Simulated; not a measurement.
# CoAu4: magnetic order and moments, part 2 of 3

This session on CoAu4 sets out to make a base run at the listed cell, then find which magnetic order is lowest.

DFT PBE, scalar-relativistic, plane waves, PAW.

## 5. Start: ferromagnetic

input.yaml

```yaml
crystal:
  lattice:
    - [1.4527740273, 0.8387594758, 11.6660546018]
    - [-1.4527740273, 0.8387594758, 11.6660546018]
    - [0.0, -1.6775189515, 11.6660546018]
  atoms:
    - { symbol: Co, position: [0.0, 0.0, 0.0], spin: 3.0 }
    - { symbol: Au, position: [0.393332, 0.393332, 0.393332] }
    - { symbol: Au, position: [0.797717, 0.797717, 0.797717] }
    - { symbol: Au, position: [0.202283, 0.202283, 0.202283] }
    - { symbol: Au, position: [0.606668, 0.606668, 0.606668] }
basis:
  ecutwfc: 420
kpoints:
  mp_grid: { grid: [12, 12, 12] }
hamiltonian:
  xc: pbe
scf:
  occupations: { method: gaussian, width: 0.1 }
  lower_state_search: "off"
output:
  forces: true
  stress: true
  eigenvalues: true
  populations: true
magnetization:
  spin_polarized: true
```

The run is started by

```
dft run input.yaml --threads 1 --pin off --max-ram 2560MiB --backend cpu --events-out ev --progress --plain --runs-dir out
```

What it wrote:

```text
Warning: RAYON_NUM_THREADS=1 ignored (pool sized by the plan → 1); use --threads N
basis.fft_grid_basis auto: the FFT boxes are laid along the combinations [[1, 0, -1], [0, 1, -1], [0, 0, 1]] of the cell's own vectors, 2.906, 2.906 and 11.786 Å long. The dense box has 20×20×80 points. Along the cell's own vectors, as sized, it would have 80×80×80, 16.00 times as many. Of the 12 symmetry operations that the crystal satisfies within crystal.symmetry.tolerance (time reversal apart; of a slab, those that keep its plane) the dense box along the cell's own vectors carries 12, and the one as laid loses 8 of those. basis.fft_grid_basis: typed keeps the cell's own vectors: state it where this run's energies or levels are differenced outside the engine with another run's, or held beside a run that keeps those vectors.
Engine: dft, x86_64-unknown-linux-gnu
Pseudopotentials: kind: paw
Pseudopotential: Co, paw, valence charge 17, recommended cutoff 420 eV (normal), Co.paw
Pseudopotential: Au, paw, valence charge 19, recommended cutoff 420 eV (normal), Au.paw
Functional definition: PBE
  parameter kappa = 0.804
  parameter beta = 0.06672455060314922
  exchange = pbe_x(kappa = kappa, mu = beta*pi^2/3)
  correlation = pbe_c(beta = beta)
Crystal: 5 atoms, lattice volume = 85.292 Å³
Basis set: ecut = 420 eV, 1653 PW (Γ), FFT grids on a1−a3, a2−a3, a3, exchange–correlation on 40×40×160 points (8 copies of the dense FFT grid, shifted against one another)
Bands: 58, of which v1, the nominal top of the filled ones, is band 47 counted from 1 (46 counted from 0)
Symmetry: 12 space group operations
Space group: R-3m (ITA 166), of the structure as read, at distance tolerance 4.4e-5 Å
Magnetic group: BNS 166.97 (UNI 1327), of the structure as read, at distance tolerance 4.4e-5 Å
k-points: 189 of 1728
Non-local potential: Co, projectors of the file, l = 0: 3, l = 1: 2, l = 2: 3, l = 3: 1
Non-local potential: Au, projectors of the file, l = 0: 3, l = 1: 2, l = 2: 2, l = 3: 1
PAW form: soft (Blöchl's): semilocal exchange-correlation on the pseudo side does not see the compensation charge
PAW one-centre angular grid: Co, 590 points (default); XC on 64 Gauss nodes
PAW one-centre angular grid: Au, 590 points (default); XC on 64 Gauss nodes
Initial density: superposition of atomic densities (chi_scale 0.1, normalization cell, long waves of neutral atoms (reshape's long-wave potential 2.53 eV rms, cloud 2.62 Å wide))
Starting moments: Σ|m| = 3 μB on 1 of 5 sites
Initial wavefunctions: pseudopotential atomic-orbital guess
Functional: x = pbe(κ = 0.804, μ = 0.2195149727645171), c = pbe(β = 0.06672455060314922)
SCF iter   1: F=—  HF=-57744.943696 eV  |F-HF|=—  |Δ(HF+E_count)|=         —  Δρ=3.21e-1 (↑8.58e-2 ↓3.21e-1)  dr2=2.86e2  dr2_m=1.52e1  M=0.069 μB ∫|m|=0.247 μB  β_m=0.30  ethr=3.10e-3  ⟨swp⟩=6.0  Hψ=74412  notcnv=0  defer=279
preconditioner: auto → Kerker (q_TF=auto, 2.768 Å⁻¹)  [metal: Δε(μ)=0.001 eV  Ē_g=10.256 eV  σ=0.100 eV  W_gap=0.01  n_scr=34 (ndim 8)  ℏωp=29.3 eV  f_vac=0.000  D(μ)=3.73/eV (n_scr^D=40)]
spin=Collinear: Kerker preconditioning applied to the charge; magnetization (m = ρ↑ − ρ↓) channel mixes plain (no charge-response kernel on spin).
SCF iter   2: F=—  HF=-57726.533184 eV  |F-HF|=—  |Δ(HF+E_count)|=    1.84e1  Δρ=1.02e-1 (↑1.02e-1 ↓4.73e-2)  dr2=2.35e1  dr2_m=2.38e0  M=1.594 μB ∫|m|=1.892 μB  β_m=0.30  ethr=3.10e-3  ⟨swp⟩=3.3  Hψ=51098  notcnv=0  defer=1646
SCF iter   3: F=—  HF=-57724.425720 eV  |F-HF|=—  |Δ(HF+E_count)|=    2.11e0  Δρ=1.18e-1 (↑6.08e-2 ↓1.18e-1)  dr2=4.01e1  dr2_m=5.55e0  M=0.899 μB ∫|m|=1.314 μB  β_m=0.30  ethr=3.10e-3  ⟨swp⟩=2.3  Hψ=44236  notcnv=0  defer=1695
SCF iter   4: F=—  HF=-57724.331648 eV  |F-HF|=—  |Δ(HF+E_count)|=   9.41e-2  Δρ=1.13e-1 (↑9.21e-2 ↓1.13e-1)  dr2=3.33e1  dr2_m=1.16e-1  M=2.945 μB ∫|m|=3.207 μB  β_m=0.30  ethr=3.10e-3  ⟨swp⟩=3.3  Hψ=38803  notcnv=0  defer=1648
SCF iter   5: F=—  HF=-57723.156483 eV  |F-HF|=—  |Δ(HF+E_count)|=    1.18e0  Δρ=9.83e-2 (↑2.43e-2 ↓9.83e-2)  dr2=1.11e1  dr2_m=2.87e0  M=1.465 μB ∫|m|=1.779 μB  β_m=0.30  ethr=3.10e-3  ⟨swp⟩=2.9  Hψ=44772  notcnv=0  defer=1856
SCF iter   6: F=—  HF=-57722.651885 eV  |F-HF|=—  |Δ(HF+E_count)|=   5.05e-1  Δρ=5.73e-2 (↑2.33e-2 ↓5.73e-2)  dr2=2.04e0  dr2_m=1.21e0  M=1.824 μB ∫|m|=2.191 μB  β_m=0.30  ethr=3.10e-3  ⟨swp⟩=2.2  Hψ=27893  notcnv=0  defer=1610
SCF iter   7: F=—  HF=-57722.639069 eV  |F-HF|=—  |Δ(HF+E_count)|=   1.28e-2  Δρ=2.92e-2 (↑2.92e-2 ↓1.05e-2)  dr2=7.55e-1  dr2_m=2.87e-1  M=2.272 μB ∫|m|=2.591 μB  β_m=0.30  ethr=2.19e-3  ⟨swp⟩=2.1  Hψ=23460  notcnv=0  defer=1603
SCF iter   8: F=—  HF=-57722.773409 eV  |F-HF|=—  |Δ(HF+E_count)|=   1.34e-1  Δρ=5.96e-2 (↑2.03e-2 ↓5.96e-2)  dr2=2.77e0  dr2_m=1.24e0  M=1.730 μB ∫|m|=2.087 μB  β_m=0.30  ethr=8.12e-4  ⟨swp⟩=2.1  Hψ=28026  notcnv=0  defer=1577
SCF iter   9: F=—  HF=-57722.735300 eV  |F-HF|=—  |Δ(HF+E_count)|=   3.81e-2  Δρ=5.07e-2 (↑2.05e-2 ↓5.07e-2)  dr2=1.46e0  dr2_m=9.86e-1  M=1.801 μB ∫|m|=2.174 μB  β_m=0.30  ethr=8.12e-4  ⟨swp⟩=1.5  Hψ=21576  notcnv=0  defer=1548
SCF iter  10: F=—  HF=-57722.698261 eV  |F-HF|=—  |Δ(HF+E_count)|=   3.70e-2  Δρ=3.00e-2 (↑2.34e-2 ↓3.00e-2)  dr2=7.12e-2  dr2_m=5.59e-1  M=1.989 μB ∫|m|=2.345 μB  β_m=0.30  ethr=8.12e-4  ⟨swp⟩=1.6  Hψ=20839  notcnv=0  defer=1548
SCF iter  11: F=—  HF=-57722.733009 eV  |F-HF|=—  |Δ(HF+E_count)|=   3.47e-2  Δρ=2.08e-2 (↑1.91e-2 ↓2.08e-2)  dr2=1.20e-2  dr2_m=3.10e-1  M=1.984 μB ∫|m|=2.324 μB  β_m=0.30  ethr=7.66e-5  ⟨swp⟩=1.1  Hψ=25344  notcnv=0  defer=1501
Mixer restart at iter 11: flushing history
spin-set hold released at iteration 11 (the charge has settled, or the pull on large starting moments outlasts its swing): the magnetisation degrees of freedom join the quasi-Newton model from the next iteration; the mixer history was flushed
SCF iter  12: F=—  HF=-57722.754761 eV  |F-HF|=—  |Δ(HF+E_count)|=   2.18e-2  Δρ=1.56e-2 (↑1.56e-2 ↓1.55e-2)  dr2=7.55e-3  dr2_m=1.89e-1  M=1.965 μB ∫|m|=2.297 μB  β_m=0.64  ethr=1.29e-5  ⟨swp⟩=1.5  Hψ=26863  notcnv=0  defer=1501
SCF iter  13: F=—  HF=-57722.807449 eV  |F-HF|=—  |Δ(HF+E_count)|=   5.27e-2  Δρ=1.94e-2 (↑2.40e-3 ↓1.94e-2)  dr2=6.34e-1  dr2_m=6.06e-2  M=1.738 μB ∫|m|=2.044 μB  β_m=0.37  ethr=8.12e-6  ⟨swp⟩=2.2  Hψ=38170  notcnv=0  defer=1501  recentre
SCF iter  14: F=—  HF=-57722.790367 eV  |F-HF|=—  |Δ(HF+E_count)|=   1.71e-2  Δρ=6.86e-3 (↑2.34e-3 ↓6.86e-3)  dr2=7.22e-2  dr2_m=1.59e-2  M=1.842 μB ∫|m|=2.143 μB  β_m=0.37  ethr=8.12e-6  ⟨swp⟩=2.0  Hψ=41789  notcnv=0  defer=1519
SCF iter  15: F=—  HF=-57722.790532 eV  |F-HF|=—  |Δ(HF+E_count)|=   1.65e-4  Δρ=3.97e-3 (↑6.37e-4 ↓3.97e-3)  dr2=4.88e-2  dr2_m=3.09e-3  M=1.837 μB ∫|m|=2.128 μB  β_m=0.31  ethr=8.12e-6  ⟨swp⟩=1.6  Hψ=21673  notcnv=0  defer=1526
SCF iter  16: F=—  HF=-57722.789732 eV  |F-HF|=—  |Δ(HF+E_count)|=   8.00e-4  Δρ=8.63e-4 (↑2.05e-4 ↓8.63e-4)  dr2=3.71e-4  dr2_m=1.67e-4  M=1.881 μB ∫|m|=2.161 μB  β_m=0.66  ethr=8.12e-6  ⟨swp⟩=1.1  Hψ=20483  notcnv=0  defer=1526
SCF iter  17: F=—  HF=-57722.789905 eV  |F-HF|=—  |Δ(HF+E_count)|=   1.73e-4  Δρ=1.25e-3 (↑3.01e-4 ↓1.25e-3)  dr2=2.19e-3  dr2_m=1.93e-4  M=1.889 μB ∫|m|=2.169 μB  β_m=0.66  ethr=3.99e-7  ⟨swp⟩=2.2  Hψ=26950  notcnv=0  defer=1526
SCF iter  18: F=—  HF=-57722.789943 eV  |F-HF|=—  |Δ(HF+E_count)|=   3.73e-5  Δρ=2.19e-4 (↑5.39e-5 ↓2.19e-4)  dr2=3.05e-5  dr2_m=8.93e-6  M=1.882 μB ∫|m|=2.161 μB  β_m=0.83  ethr=3.99e-7  ⟨swp⟩=2.0  Hψ=30979  notcnv=0  defer=1526
SCF iter  19: F=—  HF=-57722.790007 eV  |F-HF|=—  |Δ(HF+E_count)|=   6.41e-5  Δρ=4.20e-4 (↑1.12e-4 ↓4.20e-4)  dr2=2.71e-4  dr2_m=2.04e-5  M=1.877 μB ∫|m|=2.156 μB  β_m=0.83  ethr=3.28e-8  ⟨swp⟩=2.0  Hψ=36582  notcnv=0  defer=1526
SCF iter  20: F=—  HF=-57722.790021 eV  |F-HF|=—  |Δ(HF+E_count)|=   1.45e-5  Δρ=4.94e-4 (↑9.45e-5 ↓4.94e-4)  dr2=4.97e-4  dr2_m=3.32e-5  M=1.884 μB ∫|m|=2.162 μB  β_m=0.68  ethr=3.28e-8  ⟨swp⟩=2.0  Hψ=36644  notcnv=0  defer=1526
SCF iter  21: F=—  HF=-57722.790015 eV  |F-HF|=—  |Δ(HF+E_count)|=   6.06e-6  Δρ=3.25e-4 (↑6.02e-5 ↓3.25e-4)  dr2=2.09e-4  dr2_m=1.46e-5  M=1.882 μB ∫|m|=2.161 μB  β_m=0.62  ethr=3.28e-8  ⟨swp⟩=1.0  Hψ=20390  notcnv=0  defer=1526
SCF iter  22: F=—  HF=-57722.790011 eV  |F-HF|=—  |Δ(HF+E_count)|=   4.73e-6  Δρ=4.84e-5 (↑1.10e-5 ↓4.84e-5)  dr2=5.04e-6  dr2_m=2.98e-7  M=1.880 μB ∫|m|=2.159 μB  β_m=0.37  ethr=3.28e-8  ⟨swp⟩=1.5  Hψ=20970  notcnv=0  defer=1526
iter 23 met the thresholds in force, and the SCF goes on: an eigenvalue changes by 0.76 meV, over its tolerance of 0.50 meV (output.eigenvalues, Limitations)
SCF iter  23: F=-57722.790010 eV  HF=-57722.790010 eV  |F-HF|=1.66e-8  |Δ(HF+E_count)|=   1.10e-7  Δρ=3.14e-6 (↑2.23e-6 ↓3.14e-6)  dr2=2.78e-8  dr2_m=1.75e-9  M=1.880 μB ∫|m|=2.158 μB  β_m=0.69  ethr=1.08e-10  ⟨swp⟩=10.7  Hψ=107387  notcnv=0
iter 24 met the thresholds in force, and the SCF goes on: an eigenvalue changes by 0.87 meV, over its tolerance of 0.50 meV (output.eigenvalues, Limitations)
SCF iter  24: F=-57722.790010 eV  HF=-57722.790010 eV  |F-HF|=1.33e-8  |Δ(HF+E_count)|=   2.54e-9  Δρ=2.24e-6 (↑1.18e-6 ↓2.24e-6)  dr2=1.60e-8  dr2_m=3.99e-10  M=1.880 μB ∫|m|=2.158 μB  β_m=1.00  ethr=2.99e-11  ⟨swp⟩=2.0  Hψ=56578  notcnv=0
Mixer restart at iter 24: flushing history
SCF iter  25: F=-57722.789993 eV  HF=-57722.790011 eV  |F-HF|=1.81e-5  |Δ(HF+E_count)|=   4.64e-7  Δρ=8.07e-5 (↑1.36e-5 ↓8.07e-5)  dr2=1.89e-5  dr2_m=9.87e-7  M=1.879 μB ∫|m|=2.158 μB  β_m=1.00  ethr=1.72e-11  ⟨swp⟩=2.6  Hψ=37756  notcnv=0  κ⁻¹=1.0e0(r=1)
SCF iter  26: F=-57722.790010 eV  HF=-57722.790010 eV  |F-HF|=1.16e-8  |Δ(HF+E_count)|=   4.62e-7  Δρ=9.70e-7 (↑6.79e-7 ↓9.70e-7)  dr2=1.26e-8  dr2_m=1.12e-10  M=1.880 μB ∫|m|=2.158 μB  ethr=1.72e-11  ⟨swp⟩=2.0  Hψ=63999  notcnv=0
SCF 1 converged in 26 iterations: F = -57722.790010 eV  dr2 = 1.26e-8
SCF converged after 26 iterations
an eigenvalue changed by more than its tolerance at an iteration that met the thresholds in force, so the SCF went on 2 times, its first undamped step at iteration 24: the last check found none over its tolerance
Magnetization: 1.8798 μB (47.4399 up, 45.5601 down)
Absolute magnetization: 2.1613 μB (∫|ρ↑−ρ↓|, with the PAW one-centre terms)
Spin contamination: 0.1477 ħ² per cell (⟨S²⟩ above its minimum at these occupations)
Per-site moments (μB) at R_I (Å): [(1.930787989465424, 1.1086516824024115), (0.0228182262831257, 1.1086516824024115), (-0.002509263314176544, 1.1985385725463014), (-0.00250926331417675, 1.1985385725463014), (0.02281822628312582, 1.1086516824024115)]
Free energy (F): -57722.790010 eV
Harris-Foulkes:  -57722.790010 eV  (|F-HF|=1.16e-8)
Internal energy: -57722.769842 eV  (E = F + TS)
E sigma→0 (E₀):  -57722.779926 eV
Entropy (-TS):   -0.020168 eV (-4.034 meV/atom)
Fermi energy:    18.524595 eV
--- Per-component energies (eV) ---
  E_band       = -1221.109982
  E_kinetic    = 2863.458256
  E_local      = -10488.973675  (includes V_loc(G=0)·N_el)
  E_nonlocal   = 756.258071
  E_hartree    = 4443.598853
  E_xc         = -1067.473964
  E_vxc        = -1301.274769  (∫ρ·V_xc dr)
  E_paw        = -40343.871824  (= ΣΔE_a)
  E_vpaw       = -1937.780155  (= ΣTr[D̂ρ^β])
  E_aug_tail   = 0.005704  (compensation charges beyond the density's cutoff)
  E_ewald      = -13885.771263
  E_smearing   = -0.020168  (= −TS)
  E_closure    = 0.000000  (closes the sum)
  Σ components = -57722.790010   (vs F -57722.790010, Δ=0.00e0)
--- Forces (eV/Å), atoms counted from 1 ---
  atom   1  Co    -0.00000000    -0.00000000    -0.00000000
  atom   2  Au     0.00000000     0.00000000     0.02446787
  atom   3  Au     0.00000000    -0.00000000    -0.00164963
  atom   4  Au    -0.00000000     0.00000000     0.00164963
  atom   5  Au    -0.00000000    -0.00000000    -0.02446787
  max |Σ_I F_I| component: 3.47e-18 eV/Å
--- Stress (GPa, compression-positive) ---
       -2.395046       0.000000      -0.000000
        0.000000      -2.395046       0.000000
       -0.000000       0.000000      -1.712951
  P = ⅓ Tr σ = -2.1677 GPa (-21.677 kbar)
--- Band table (eV; the first three rows and the last of 378) ---
  k-point 0 ↑: bands = ["-86.9350", "-86.9350", "-86.7293", "-86.7262", "-77.5221", "-40.8702", "-40.7391", "-40.7391", "-38.4188", "-38.4142", "-38.2881", "-38.2881", "-38.2879", "-38.2879", "-38.1930", "-38.1241", "-38.1161", "-38.1161", "-38.1067", "-38.1067", "9.3095", "10.2882", "10.6671", "11.5096", "12.5366", "13.7504", "13.8398", "14.0349", "14.0349", "14.1154", "14.1154", "14.2743", "14.2743", "14.2774", "14.2774", "15.1302", "15.1302", "15.4460", "15.4460", "15.6320", "15.6320", "15.7291", "16.2746", "16.2746", "16.4643", "16.4836", "16.4836", "16.5458", "16.9242", "16.9242", "23.4254", "24.7116", "31.5140", "31.5300", "33.0650", "33.3296", "33.9414", "34.0772"]
  k-point 1 ↑: bands = ["-86.9345", "-86.9345", "-86.7288", "-86.7258", "-77.5218", "-40.8698", "-40.7419", "-40.7398", "-38.4171", "-38.4130", "-38.2986", "-38.2985", "-38.2907", "-38.2906", "-38.1912", "-38.1296", "-38.1209", "-38.1189", "-38.1167", "-38.1091", "9.5209", "10.4895", "10.8698", "11.6971", "12.6313", "13.6776", "13.7915", "13.9606", "14.0315", "14.1537", "14.2173", "14.2468", "14.2484", "14.3856", "14.4044", "15.0003", "15.1289", "15.1920", "15.3029", "15.3180", "15.6102", "15.7314", "16.1050", "16.1185", "16.2218", "16.4729", "16.5259", "16.9501", "17.4573", "17.5336", "23.5348", "24.8378", "31.5244", "31.8549", "32.9825", "33.3053", "33.6792", "34.0781"]
  k-point 2 ↑: bands = ["-86.9332", "-86.9332", "-86.7274", "-86.7246", "-77.5211", "-40.8687", "-40.7497", "-40.7418", "-38.4128", "-38.4099", "-38.3273", "-38.3268", "-38.2980", "-38.2978", "-38.1874", "-38.1563", "-38.1432", "-38.1266", "-38.1223", "-38.1157", "10.1234", "11.0307", "11.4106", "12.1786", "12.8478", "13.4563", "13.6910", "13.7950", "13.8638", "14.0346", "14.2318", "14.4379", "14.4542", "14.6131", "14.6762", "14.7251", "14.7441", "15.0270", "15.1636", "15.2867", "15.4096", "15.7895", "16.1019", "16.1469", "16.2163", "16.5467", "16.6387", "16.9980", "18.2833", "18.6356", "23.8352", "25.2752", "30.3972", "31.3415", "31.9304", "32.3117", "32.7772", "32.9934"]
  k-point 188 ↓: bands = ["-86.9150", "-86.9149", "-86.7285", "-86.7254", "-75.2700", "-38.6684", "-38.5464", "-38.5464", "-38.3836", "-38.3594", "-38.2685", "-38.2685", "-38.2672", "-38.2672", "-38.1911", "-38.1234", "-38.1146", "-38.1146", "-38.1052", "-38.1052", "9.5445", "9.7105", "11.1062", "11.4348", "12.6439", "13.7894", "14.0767", "14.0767", "14.1529", "14.1529", "14.2572", "14.2572", "14.2878", "14.2878", "14.3411", "14.4533", "15.3084", "15.3084", "15.4490", "15.4490", "15.8213", "15.8213", "16.2261", "16.2261", "17.3545", "18.0575", "18.1634", "18.1634", "18.9293", "18.9293", "21.8546", "27.5604", "28.4132", "32.8762", "32.9495", "33.6453", "33.8396", "34.9113"]
--- Löwdin populations: 5 sites ---
  site symbol       q [e]    m [muB]
     0     Co     16.7014     1.9075
     1     Au     18.8353     0.0379
     2     Au     18.8676    -0.0086
     3     Au     18.8676    -0.0086
     4     Au     18.8353     0.0379
  spilling = 0.009599 (of n_electrons = 93.000000)
```

Wall time 9.9 min (1 thread of AMD EPYC (Zen 3), shared host); peak memory 1.2 GiB.

Result: -11544.5560 eV/atom at zero smearing, pressure -2.17 GPa, largest force 0.024 eV/Å and no gap on the mesh. Site moments in spheres: Co +1.93 μB; cell moment 1.88 μB.

(Part 2 of 3 ends here.)
